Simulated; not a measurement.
# HfS3: a closer look at a trial structure, part 3 of 4

The task, for HfS3: compute bands, density of states and charges, tighten the relaxation and compute its phonons.

DFT PBE, scalar-relativistic, plane waves, PAW. The steps go on from the part before.

### Step 4. Tight relaxation for the response runs, on the response runs' mesh and smearing

input.yaml

```yaml
crystal:
  lattice:
    - [5.1546516184, 0.0, 0.0075389865]
    - [0.0, 3.6187807964, 0.0]
    - [-1.0858730311, 0.0, 9.8546290945]
  atoms:
    - { symbol: Hf, position: [0.7792214077, 0.75, 0.6404458649] }
    - { symbol: Hf, position: [0.2207785923, 0.25, 0.3595541351] }
    - { symbol: S, position: [0.3916112219, 0.75, 0.2016505342] }
    - { symbol: S, position: [0.6083887781, 0.25, 0.7983494658] }
    - { symbol: S, position: [0.7399574175, 0.25, 0.4516137248] }
    - { symbol: S, position: [0.2600425825, 0.75, 0.5483862752] }
    - { symbol: S, position: [0.0151108123, 0.25, 0.7989305388] }
    - { symbol: S, position: [0.9848891877, 0.75, 0.2010694612] }
basis:
  ecutwfc: 420
kpoints:
  mp_grid: { grid: [6, 8, 4] }
hamiltonian:
  xc: pbe
scf:
  occupations: { method: fixed }
output:
  forces: true
  stress: true
  eigenvalues: true
relax:
  adjacent_minimum: "off"
  f_tol: 0.001
  max_steps: 60
  cell: { stress_tol: 0.01 }
```

The run is started by

```
dft run input.yaml --threads 1 --pin off --max-ram 2560MiB --backend cpu --events-out ev --progress --plain --runs-dir out
```

The program printed:

```text
Warning: RAYON_NUM_THREADS=1 ignored (pool sized by the plan → 1); use --threads N
Engine: dft, x86_64-unknown-linux-gnu
Pseudopotentials: kind: paw
Pseudopotential: Hf, paw, valence charge 26, recommended cutoff 420 eV (normal), Hf.paw
Pseudopotential: S, paw, valence charge 6, recommended cutoff 420 eV (normal), S.paw
Functional definition: PBE
  parameter kappa = 0.804
  parameter beta = 0.06672455060314922
  exchange = pbe_x(kappa = kappa, mu = beta*pi^2/3)
  correlation = pbe_c(beta = beta)
Crystal: 8 atoms, lattice volume = 183.853 Å³
Basis set: ecut = 420 eV, 3593 PW (Γ), exchange–correlation on 72×50×144 points (8 copies of the dense FFT grid, shifted against one another)
Bands: 53, of which v1, the nominal top of the filled ones, is band 44 counted from 1 (43 counted from 0)
Symmetry: 4 space group operations
Space group: P21/m (ITA 11), of the structure as read, at distance tolerance 5.7e-5 Å
k-points: 70 of 192
Non-local potential: Hf, projectors of the file, l = 0: 3, l = 1: 2, l = 2: 2, l = 3: 3
Non-local potential: S, projectors of the file, l = 0: 2, l = 1: 2, l = 2: 2
PAW form: soft (Blöchl's): semilocal exchange-correlation on the pseudo side does not see the compensation charge
PAW one-centre angular grid: Hf, 590 points (default); XC on 64 Gauss nodes
PAW one-centre angular grid: S, 110 points (default); XC on 64 Gauss nodes
Initial density: superposition of atomic densities (neutral atoms: chi_scale 0, normalization atom), corrected by the library's trained network
Initial wavefunctions: pseudopotential atomic-orbital guess
Functional: x = pbe(κ = 0.804, μ = 0.2195149727645171), c = pbe(β = 0.06672455060314922)
SCF iter   1: F=—  HF=-36864.614821 eV  |F-HF|=—  |Δ(HF+E_count)|=         —  Δρ=3.37e-3  dr2=2.90e-2  ethr=1.77e-3  ⟨swp⟩=5.1  Hψ=12729  notcnv=0  defer=480
preconditioner: auto → Resta (q_TF=auto, 2.413 Å⁻¹)  ε∞=5.1  [insulator: Δε(μ)=1.142 eV  Ē_g=11.440 eV  n_scr=46 (ndim 8)  ℏωp=23.2 eV  f_vac=0.147  ε∞_Penn≈5.1]
SCF iter   2: F=—  HF=-36864.614199 eV  |F-HF|=—  |Δ(HF+E_count)|=   6.22e-4  Δρ=1.84e-3  dr2=6.71e-3  ethr=3.30e-5  ⟨swp⟩=2.6  Hψ=6080  notcnv=0  defer=490
SCF iter   3: F=—  HF=-36864.616332 eV  |F-HF|=—  |Δ(HF+E_count)|=   2.13e-3  Δρ=3.95e-4  dr2=5.67e-4  ethr=7.62e-6  ⟨swp⟩=2.2  Hψ=5948  notcnv=0  defer=490
SCF iter   4: F=—  HF=-36864.616463 eV  |F-HF|=—  |Δ(HF+E_count)|=   1.31e-4  Δρ=1.35e-4  dr2=5.76e-5  ethr=6.44e-7  ⟨swp⟩=2.8  Hψ=6331  notcnv=0  defer=490
SCF iter   5: F=—  HF=-36864.616258 eV  |F-HF|=—  |Δ(HF+E_count)|=   2.05e-4  Δρ=9.00e-5  dr2=2.66e-5  ethr=6.55e-8  ⟨swp⟩=2.0  Hψ=6561  notcnv=0  defer=284
SCF iter   6: F=—  HF=-36864.616248 eV  |F-HF|=—  |Δ(HF+E_count)|=   9.93e-6  Δρ=3.27e-5  dr2=3.16e-6  ethr=3.02e-8  ⟨swp⟩=2.0  Hψ=6561  notcnv=0  defer=283
SCF iter   7: F=—  HF=-36864.616252 eV  |F-HF|=—  |Δ(HF+E_count)|=   4.10e-6  Δρ=8.73e-6  dr2=2.57e-7  ethr=3.60e-9  ⟨swp⟩=2.0  Hψ=4846  notcnv=0  defer=298
SCF iter   8: F=-36864.616252 eV  HF=-36864.616252 eV  |F-HF|=4.36e-8  |Δ(HF+E_count)|=   3.01e-7  Δρ=3.41e-6  dr2=4.10e-8  ethr=1.14e-10  ⟨swp⟩=12.9  Hψ=18845  notcnv=0
SCF 1 converged in 8 iterations: F = -36864.616252 eV  dr2 = 4.10e-8
relax step   1: F+E_penalty+E_count = -36864.61625219 eV  Δ(F+E_penalty+E_count) = +0.000e0 eV  max|allowed force component| = 4.266e-3 eV/Å  Δτ_max = 0.0000 Å  P = -0.008 GPa  Ω = 183.853 Å³  (8 SCF iters, dr2 threshold 1.00e-7 eV, accepted)
Crystal: 8 atoms, lattice volume = 183.818 Å³
Initial density: handed on by an earlier stage of this run
Initial wavefunctions: those handed on with the density
iter 1 solved again at ethr=9.49e-8 eV; its pass at ethr=3.10e-3 eV (dr2=8.35e-5 eV) is discarded
SCF iter   1: F=—  HF=-36864.616501 eV  |F-HF|=—  |Δ(HF+E_count)|=         —  Δρ=2.25e-4  dr2=8.06e-5  ethr=9.49e-8  ⟨swp⟩=2.0  Hψ=11485  notcnv=0  defer=322
preconditioner: auto → Resta (q_TF=auto, 2.413 Å⁻¹)  ε∞=5.1  [insulator: Δε(μ)=1.131 eV  Ē_g=11.430 eV  n_scr=46 (ndim 8)  ℏωp=23.2 eV  f_vac=0.149  ε∞_Penn≈5.1]
SCF iter   2: F=—  HF=-36864.616248 eV  |F-HF|=—  |Δ(HF+E_count)|=   2.53e-4  Δρ=1.08e-4  dr2=1.04e-5  ethr=9.16e-8  ⟨swp⟩=2.1  Hψ=4406  notcnv=0  defer=229
SCF iter   3: F=—  HF=-36864.616246 eV  |F-HF|=—  |Δ(HF+E_count)|=   2.32e-6  Δρ=2.81e-5  dr2=8.58e-7  ethr=1.19e-8  ⟨swp⟩=2.7  Hψ=6197  notcnv=0  defer=229
SCF iter   4: F=—  HF=-36864.616248 eV  |F-HF|=—  |Δ(HF+E_count)|=   2.00e-6  Δρ=8.91e-6  dr2=1.33e-7  ethr=9.75e-10  ⟨swp⟩=2.0  Hψ=6416  notcnv=0  defer=229
SCF iter   5: F=—  HF=-36864.616248 eV  |F-HF|=—  |Δ(HF+E_count)|=   5.78e-8  Δρ=3.07e-6  dr2=1.65e-8  ethr=1.51e-10  ⟨swp⟩=2.0  Hψ=6561  notcnv=0  defer=229
SCF iter   6: F=—  HF=-36864.616248 eV  |F-HF|=—  |Δ(HF+E_count)|=   6.47e-9  Δρ=1.13e-6  dr2=2.49e-9  ethr=1.87e-11  ⟨swp⟩=2.0  Hψ=5771  notcnv=0  defer=229
SCF iter   7: F=-36864.616248 eV  HF=-36864.616248 eV  |F-HF|=2.04e-10  |Δ(HF+E_count)|=   2.60e-9  Δρ=2.45e-7  dr2=2.03e-10  ethr=2.03e-12  ⟨swp⟩=9.4  Hψ=17321  notcnv=0
SCF 2 converged in 7 iterations: F = -36864.616248 eV  dr2 = 2.03e-10
relax step   2: F+E_penalty+E_count = -36864.61624760 eV  Δ(F+E_penalty+E_count) = +4.589e-6 eV  max|allowed force component| = 8.127e-3 eV/Å  Δτ_max = 0.0019 Å  P = +0.006 GPa  Ω = 183.818 Å³  energy of the carried Pulay correction = +3.756e-6 eV  (7 SCF iters, dr2 threshold 1.78e-9 eV, rejected (line search))
Crystal: 8 atoms, lattice volume = 183.832 Å³
iter 1 solved again at ethr=3.82e-8 eV; its pass at ethr=3.10e-3 eV (dr2=3.36e-5 eV) is discarded
SCF iter   1: F=—  HF=-36864.616504 eV  |F-HF|=—  |Δ(HF+E_count)|=         —  Δρ=1.44e-4  dr2=3.28e-5  ethr=3.82e-8  ⟨swp⟩=2.0  Hψ=11432  notcnv=0  defer=229
preconditioner: auto → Resta (q_TF=auto, 2.413 Å⁻¹)  ε∞=5.1  [insulator: Δε(μ)=1.130 eV  Ē_g=11.430 eV  n_scr=46 (ndim 8)  ℏωp=23.2 eV  f_vac=0.149  ε∞_Penn≈5.1]
SCF iter   2: F=—  HF=-36864.616262 eV  |F-HF|=—  |Δ(HF+E_count)|=   2.41e-4  Δρ=6.93e-5  dr2=4.35e-6  ethr=3.73e-8  ⟨swp⟩=2.2  Hψ=4441  notcnv=0  defer=229
SCF iter   3: F=—  HF=-36864.616261 eV  |F-HF|=—  |Δ(HF+E_count)|=   8.20e-7  Δρ=1.75e-5  dr2=3.14e-7  ethr=4.94e-9  ⟨swp⟩=2.5  Hψ=6117  notcnv=0  defer=229
SCF iter   4: F=—  HF=-36864.616261 eV  |F-HF|=—  |Δ(HF+E_count)|=   2.96e-8  Δρ=5.35e-6  dr2=5.82e-8  ethr=3.57e-10  ⟨swp⟩=2.0  Hψ=6416  notcnv=0  defer=229
SCF iter   5: F=—  HF=-36864.616261 eV  |F-HF|=—  |Δ(HF+E_count)|=   2.78e-8  Δρ=1.94e-6  dr2=6.97e-9  ethr=6.61e-11  ⟨swp⟩=2.0  Hψ=6561  notcnv=0  defer=229
SCF iter   6: F=—  HF=-36864.616261 eV  |F-HF|=—  |Δ(HF+E_count)|=   1.62e-9  Δρ=7.34e-7  dr2=1.06e-9  ethr=7.92e-12  ⟨swp⟩=2.2  Hψ=6042  notcnv=0  defer=229
SCF iter   7: F=—  HF=-36864.616261 eV  |F-HF|=—  |Δ(HF+E_count)|=  8.15e-10  Δρ=1.57e-7  dr2=8.98e-11  ethr=1.21e-12  ⟨swp⟩=2.0  Hψ=4729  notcnv=0  defer=229
SCF iter   8: F=—  HF=-36864.616261 eV  |F-HF|=—  |Δ(HF+E_count)|=  6.55e-11  Δρ=5.61e-8  dr2=1.12e-11  ethr=1.00e-12  ⟨swp⟩=1.0  Hψ=3481  notcnv=0  defer=229
SCF iter   9: F=-36864.616261 eV  HF=-36864.616261 eV  |F-HF|=7.28e-12  |Δ(HF+E_count)|=  7.28e-12  Δρ=1.65e-8  dr2=8.35e-13  ethr=1.00e-12  ⟨swp⟩=10.8  Hψ=21007  notcnv=0
SCF 3 converged in 9 iterations: F = -36864.616261 eV  dr2 = 8.35e-13
relax step   3: F+E_penalty+E_count = -36864.61626139 eV  Δ(F+E_penalty+E_count) = -9.200e-6 eV  max|allowed force component| = 1.045e-3 eV/Å  Δτ_max = 0.0009 Å  P = -0.001 GPa  Ω = 183.832 Å³  energy of the carried Pulay correction = +2.237e-6 eV  (9 SCF iters, accepted)
[... from here on, the SCF cycles and remarks between the steps are left out ...]
relax step   4: F+E_penalty+E_count = -36864.61629249 eV  Δ(F+E_penalty+E_count) = -3.110e-5 eV  max|allowed force component| = 5.197e-4 eV/Å  Δτ_max = 0.0068 Å  P = -0.001 GPa  Ω = 183.780 Å³  energy of the carried Pulay correction = +7.630e-6 eV  (9 SCF iters, dr2 threshold 6.83e-11 eV, accepted)
relax step   5: F+E_penalty+E_count = -36864.61636848 eV  Δ(F+E_penalty+E_count) = -7.599e-5 eV  max|allowed force component| = 1.805e-3 eV/Å  Δτ_max = 0.0304 Å  P = +0.001 GPa  Ω = 183.560 Å³  energy of the carried Pulay correction = +3.068e-5 eV  (12 SCF iters, accepted)
relax step   6: F+E_penalty+E_count = -36864.61636938 eV  Δ(F+E_penalty+E_count) = -9.062e-7 eV  max|allowed force component| = 1.603e-3 eV/Å  Δτ_max = 0.0017 Å  P = +0.002 GPa  Ω = 183.577 Å³  energy of the carried Pulay correction = +2.895e-5 eV  (7 SCF iters, dr2 threshold 2.04e-10 eV, accepted)
relax step   7: F+E_penalty+E_count = -36864.61636314 eV  Δ(F+E_penalty+E_count) = +6.240e-6 eV  max|allowed force component| = 1.529e-3 eV/Å  Δτ_max = 0.0071 Å  P = +0.003 GPa  Ω = 183.713 Å³  energy of the carried Pulay correction = +1.469e-5 eV  (8 SCF iters, dr2 threshold 1.61e-10 eV, accepted)
relax step   8: F+E_penalty+E_count = -36864.61635873 eV  Δ(F+E_penalty+E_count) = +4.417e-6 eV  max|allowed force component| = 1.995e-3 eV/Å  Δτ_max = 0.0017 Å  P = +0.004 GPa  Ω = 183.770 Å³  energy of the carried Pulay correction = +8.741e-6 eV  (8 SCF iters, dr2 threshold 1.46e-10 eV, accepted)
relax step   9: F+E_penalty+E_count = -36864.61632026 eV  Δ(F+E_penalty+E_count) = +3.847e-5 eV  max|allowed force component| = 6.385e-3 eV/Å  Δτ_max = 0.0056 Å  P = +0.006 GPa  Ω = 184.032 Å³  energy of the carried Pulay correction = -1.869e-5 eV  (9 SCF iters, dr2 threshold 2.49e-10 eV, rejected (line search))
relax step  10: F+E_penalty+E_count = -36864.61634775 eV  Δ(F+E_penalty+E_count) = +1.098e-5 eV  max|allowed force component| = 2.268e-3 eV/Å  Δτ_max = 0.0028 Å  P = +0.002 GPa  Ω = 183.893 Å³  energy of the carried Pulay correction = -4.091e-6 eV  (10 SCF iters, accepted)
relax step  11: F+E_penalty+E_count = -36864.61633244 eV  Δ(F+E_penalty+E_count) = +1.531e-5 eV  max|allowed force component| = 2.258e-3 eV/Å  Δτ_max = 0.0022 Å  P = -0.005 GPa  Ω = 184.008 Å³  energy of the carried Pulay correction = -1.617e-5 eV  (8 SCF iters, dr2 threshold 3.22e-10 eV, rejected (line search))
relax step  12: F+E_penalty+E_count = -36864.61634228 eV  Δ(F+E_penalty+E_count) = +5.467e-6 eV  max|allowed force component| = 1.287e-3 eV/Å  Δτ_max = 0.0013 Å  P = +0.002 GPa  Ω = 183.956 Å³  energy of the carried Pulay correction = -1.068e-5 eV  (9 SCF iters, accepted)
relax step  13: F+E_penalty+E_count = -36864.61634228 eV  Δ(F+E_penalty+E_count) = +2.226e-9 eV  max|allowed force component| = 7.961e-4 eV/Å  Δτ_max = 0.0003 Å  P = -0.001 GPa  Ω = 183.958 Å³  energy of the carried Pulay correction = -1.087e-5 eV  (6 SCF iters, dr2 threshold 1.03e-10 eV, accepted)
Initial wavefunctions: pseudopotential atomic-orbital guess (no wavefunctions were taken with the density)
iter 1 solved again at ethr=1.16e-7 eV; its pass at ethr=3.10e-3 eV (dr2=1.02e-4 eV) is discarded
SCF iter   1: F=—  HF=-36864.616657 eV  |F-HF|=—  |Δ(HF+E_count)|=         —  Δρ=5.80e-6  dr2=1.12e-8  ethr=1.16e-7  ⟨swp⟩=3.4  Hψ=22220  notcnv=0  defer=490
eigensolver tolerance schedule: the retry pair's looser diagonalisation over-reported the residual by 9169.68 of it (diagonalisation noise at 0.53 of the residual, at the tolerance the schedule requests for it); recorded, not acted on — ethr = c·dr2/N_el stays at c = 1.0e-1
preconditioner: auto → Resta (q_TF=auto, 2.413 Å⁻¹)  ε∞=5.1  [insulator: Δε(μ)=1.120 eV  Ē_g=11.437 eV  n_scr=42 (ndim 8)  ℏωp=23.2 eV  f_vac=0.150  ε∞_Penn≈5.1]
SCF iter   2: F=—  HF=-36864.616360 eV  |F-HF|=—  |Δ(HF+E_count)|=   2.97e-4  Δρ=3.07e-6  dr2=3.52e-9  ethr=1.27e-11  ⟨swp⟩=3.6  Hψ=9492  notcnv=0  defer=477
SCF iter   3: F=—  HF=-36864.616360 eV  |F-HF|=—  |Δ(HF+E_count)|=   3.92e-8  Δρ=1.41e-6  dr2=6.07e-10  ethr=4.00e-12  ⟨swp⟩=2.3  Hψ=5272  notcnv=0  defer=477
SCF iter   4: F=—  HF=-36864.616360 eV  |F-HF|=—  |Δ(HF+E_count)|=   9.63e-9  Δρ=1.21e-7  dr2=2.54e-11  ethr=1.00e-12  ⟨swp⟩=2.0  Hψ=6213  notcnv=0  defer=477
SCF iter   5: F=—  HF=-36864.616360 eV  |F-HF|=—  |Δ(HF+E_count)|=  2.91e-11  Δρ=5.44e-8  dr2=6.00e-12  ethr=1.00e-12  ⟨swp⟩=1.0  Hψ=3477  notcnv=0  defer=477
SCF iter   6: F=-36864.616360 eV  HF=-36864.616360 eV  |F-HF|=7.28e-12  |Δ(HF+E_count)|=  1.46e-11  Δρ=2.50e-8  dr2=1.66e-12  ethr=1.00e-12  ⟨swp⟩=12.8  Hψ=21197  notcnv=0
SCF 14 converged in 6 iterations: F = -36864.616360 eV  dr2 = 1.66e-12
relax step  14: F+E_penalty+E_count = -36864.61636039 eV  Δ(F+E_penalty+E_count) = -1.811e-5 eV  max|allowed force component| = 7.942e-4 eV/Å  Δτ_max = 0.0000 Å  P = -0.001 GPa  Ω = 183.958 Å³  stress off target by 1.62e-3 GPa  SCF on the basis re-selected at this cell (its energy is not comparable with the rows above)  (6 SCF iters)
basis re-selected at this cell: Δ(F+E_penalty+E_count) = -1.811e-5 eV, ΔP = +0.000 GPa vs the last step (what re-selecting the basis moved, of the pressure what is left beyond the Pulay correction that the steps carried, after the strain that the cell walked since its last selection, with what the two solves' SCF thresholds leave and, on support functions, any second-order correction that the steps lacked; it is no measure of the basis error at this ecutwfc). This SCF's stress stands 1.62e-3 GPa from its target on what of the cell is left free (relax.cell.stress_tol is 1.00e-2 GPa) and its largest allowed force component is 7.94e-4 eV/Å (relax.f_tol is 1.00e-3 eV/Å): within both
SCF converged after 6 iterations
Free energy (F): -36864.616360 eV
Harris-Foulkes:  -36864.616360 eV  (|F-HF|=7.28e-12)
Internal energy: -36864.616360 eV  (E = F + TS)
E sigma→0 (E₀):  -36864.616360 eV
Fermi energy:    7.469800 eV
--- Per-component energies (eV) ---
  E_band       = -514.634579
  E_kinetic    = 1481.711935
  E_local      = -20509.402293  (includes V_loc(G=0)·N_el)
  E_nonlocal   = -2316.895962
  E_hartree    = 9530.862228
  E_xc         = -1181.677225
  E_vxc        = -1055.753427  (∫ρ·V_xc dr)
  E_paw        = -17453.802339  (= ΣΔE_a)
  E_vpaw       = 2823.980645  (= ΣTr[D̂ρ^β])
  E_aug_tail   = 0.000007  (compensation charges beyond the density's cutoff)
  E_ewald      = -6415.412712
  E_smearing   = -0.000000  (= −TS)
  E_closure    = -0.000000  (closes the sum)
  Σ components = -36864.616360   (vs F -36864.616360, Δ=0.00e0)
--- Forces (eV/Å), atoms counted from 1 ---
  atom   1  Hf     0.00020963    -0.00000000    -0.00079421
  atom   2  Hf    -0.00020963     0.00000000     0.00079421
  atom   3  S      0.00022032     0.00000000    -0.00013959
  atom   4  S     -0.00022032    -0.00000000     0.00013959
  atom   5  S     -0.00037017    -0.00000000    -0.00051118
  atom   6  S      0.00037017     0.00000000     0.00051118
  atom   7  S     -0.00010340     0.00000000    -0.00013942
  atom   8  S      0.00010340    -0.00000000     0.00013942
  max |Σ_I F_I| component: 6.78e-20 eV/Å
--- Stress (GPa, compression-positive) ---
       -0.001136       0.000000      -0.000268
        0.000000      -0.000100       0.000000
       -0.000268       0.000000      -0.001467
  P = ⅓ Tr σ = -0.0009 GPa (-0.009 kbar)
--- Band table (eV; the first three rows and the last of 70) ---
  k-point 0: bands = ["-54.2689", "-54.2682", "-23.0206", "-22.9955", "-22.9070", "-22.9004", "-22.8462", "-22.8287", "-7.4647", "-7.3195", "-5.1501", "-4.3538", "-4.2597", "-4.2579", "-4.2482", "-4.2266", "-4.2253", "-4.2236", "-4.2181", "-4.2170", "-4.2131", "-4.2095", "-4.2061", "-4.1889", "-4.1875", "-3.7275", "-2.5869", "-2.5713", "1.8315", "2.0766", "2.4739", "3.0298", "3.3840", "4.1152", "4.1635", "5.1449", "5.4964", "6.3281", "6.8431", "7.0127", "7.0735", "7.1970", "7.3340", "7.4698", "8.6766", "9.2909", "11.2096", "11.2785", "11.4947", "11.7274", "11.9212", "12.0718", "12.1011"]
  k-point 1: bands = ["-54.2689", "-54.2682", "-23.0206", "-22.9955", "-22.9070", "-22.9004", "-22.8462", "-22.8287", "-7.4526", "-7.3331", "-5.1477", "-4.3539", "-4.2597", "-4.2579", "-4.2483", "-4.2261", "-4.2253", "-4.2236", "-4.2181", "-4.2169", "-4.2131", "-4.2095", "-4.2060", "-4.1889", "-4.1875", "-3.7276", "-2.5884", "-2.5698", "1.8501", "2.0842", "2.3557", "3.0303", "3.5189", "4.1215", "4.1559", "5.1768", "5.5006", "6.2218", "6.7815", "7.0770", "7.0949", "7.1931", "7.3287", "7.4502", "8.6279", "9.3532", "11.2022", "11.2853", "11.5180", "11.6951", "11.9393", "12.0499", "12.0931"]
  k-point 2: bands = ["-54.2689", "-54.2682", "-23.0206", "-22.9955", "-22.9070", "-22.9004", "-22.8462", "-22.8287", "-7.4370", "-7.3504", "-5.1452", "-4.3540", "-4.2597", "-4.2579", "-4.2484", "-4.2255", "-4.2253", "-4.2236", "-4.2182", "-4.2169", "-4.2131", "-4.2095", "-4.2058", "-4.1889", "-4.1875", "-3.7276", "-2.5897", "-2.5685", "1.8782", "2.0870", "2.2519", "3.0307", "3.6356", "4.1349", "4.1412", "5.2225", "5.5049", "6.0998", "6.7448", "7.0806", "7.1579", "7.1890", "7.3235", "7.4261", "8.5901", "9.4038", "11.1950", "11.2921", "11.6020", "11.6077", "11.9554", "12.0300", "12.0850"]
  k-point 69: bands = ["-54.2650", "-54.2650", "-23.0550", "-23.0550", "-22.9791", "-22.9791", "-22.8259", "-22.8259", "-6.8320", "-6.8320", "-4.3858", "-4.3858", "-4.2583", "-4.2583", "-4.2554", "-4.2554", "-4.2336", "-4.2336", "-4.2206", "-4.2206", "-4.2079", "-4.2079", "-4.1943", "-4.1943", "-3.9388", "-3.9388", "-3.1089", "-3.1089", "2.1121", "2.1121", "3.6465", "3.6465", "4.1974", "4.1974", "4.3008", "4.3008", "4.6587", "4.6587", "5.6151", "5.6151", "5.9341", "5.9341", "6.4389", "6.4389", "9.2244", "9.2244", "11.0810", "11.0810", "11.4128", "11.4128", "11.9602", "11.9602", "12.6383"]
--- Relaxed structure (13 steps of the walk, 10 accepted, 1 SCFs on fresh bases) ---
  F+E_penalty+E_count = -36864.61636039 eV   max|allowed force component| = 7.942e-4 eV/Å   (the final SCF, on the basis selected at the relaxed cell)
  cell:  # Å, volume = 183.9575 Å³
    - [5.153887380492257, 9.470713979541343e-18, 0.050191290449194965]
    - [6.647880453881922e-18, 3.6187117897965506, 6.539522028671121e-19]
    - [-1.0041682338276412, -2.139664537931885e-19, 9.853665475258428]
  atoms:
    - { symbol: Hf, position: [0.7747295852459358, 0.75, 0.6403352915443372] }
    - { symbol: Hf, position: [0.22527041475406445, 0.24999999999999997, 0.3596647084556626] }
    - { symbol: S, position: [0.40110659662910925, 0.75, 0.20183519402395708] }
    - { symbol: S, position: [0.5988934033708909, 0.24999999999999997, 0.7981648059760426] }
    - { symbol: S, position: [0.7415271852715255, 0.24999999999999997, 0.45161543580955765] }
    - { symbol: S, position: [0.2584728147284747, 0.75, 0.5483845641904421] }
    - { symbol: S, position: [0.0055704594689447995, 0.24999999999999997, 0.798726099648417] }
    - { symbol: S, position: [0.9944295405310555, 0.75, 0.2012739003515828] }
```

It took 3.7 min on 1 thread of AMD EPYC 9R45 (Zen 5), shared host; peak memory 0.81 GiB.

The steps of the relaxation:

| step | energy from step 1 (eV/cell) | largest force component (eV/Å) | pressure (GPa) | volume (Å³) |
| --- | --- | --- | --- | --- |
| 1 | 0.0000 | 0.0043 | -0.01 | 183.85 |
| 2 | 0.0000 | 0.0081 | 0.01 | 183.82 |
| 3 | 0.0000 | 0.0010 | 0.00 | 183.83 |
| 4 | 0.0000 | 0.0005 | 0.00 | 183.78 |
| 5 | -0.0001 | 0.0018 | 0.00 | 183.56 |
| 6 | -0.0001 | 0.0016 | 0.00 | 183.58 |
| 7 | -0.0001 | 0.0015 | 0.00 | 183.71 |
| 8 | -0.0001 | 0.0020 | 0.00 | 183.77 |
| 9 | -0.0001 | 0.0064 | 0.01 | 184.03 |
| 10 | -0.0001 | 0.0023 | 0.00 | 183.89 |
| 11 | -0.0001 | 0.0023 | 0.00 | 184.01 |
| 12 | -0.0001 | 0.0013 | 0.00 | 183.96 |
| 13 | -0.0001 | 0.0008 | 0.00 | 183.96 |
| 14 | -0.0001 | 0.0008 | 0.00 | 183.96 |

Step 1 is the start. Step 14 repeats the geometry before it on a plane-wave basis chosen anew for that cell, so its energy need not be comparable with the rows above. Steps 2, 9, 11 were tried and not accepted.

|  | before | after | change |
| --- | --- | --- | --- |
| a (Å) | 5.155 | 5.154 | 0.0 % |
| b (Å) | 3.619 | 3.619 | 0.0 % |
| c (Å) | 9.914 | 9.905 | -0.1 % |
| β (°) | 96.20 | 95.26 | -1.0 % |
| volume (Å³/atom) | 22.98 | 22.99 | +0.1 % |
| shortest distance (Å) | 2.096 | 2.096 | 0.0 % |
| space group (0.01 Å) | P2_1/m | P2_1/m | same |

Forces and stress were held to the start's 4 operations: a distortion of lower symmetry was not tested.

[end of part 3 of 4]
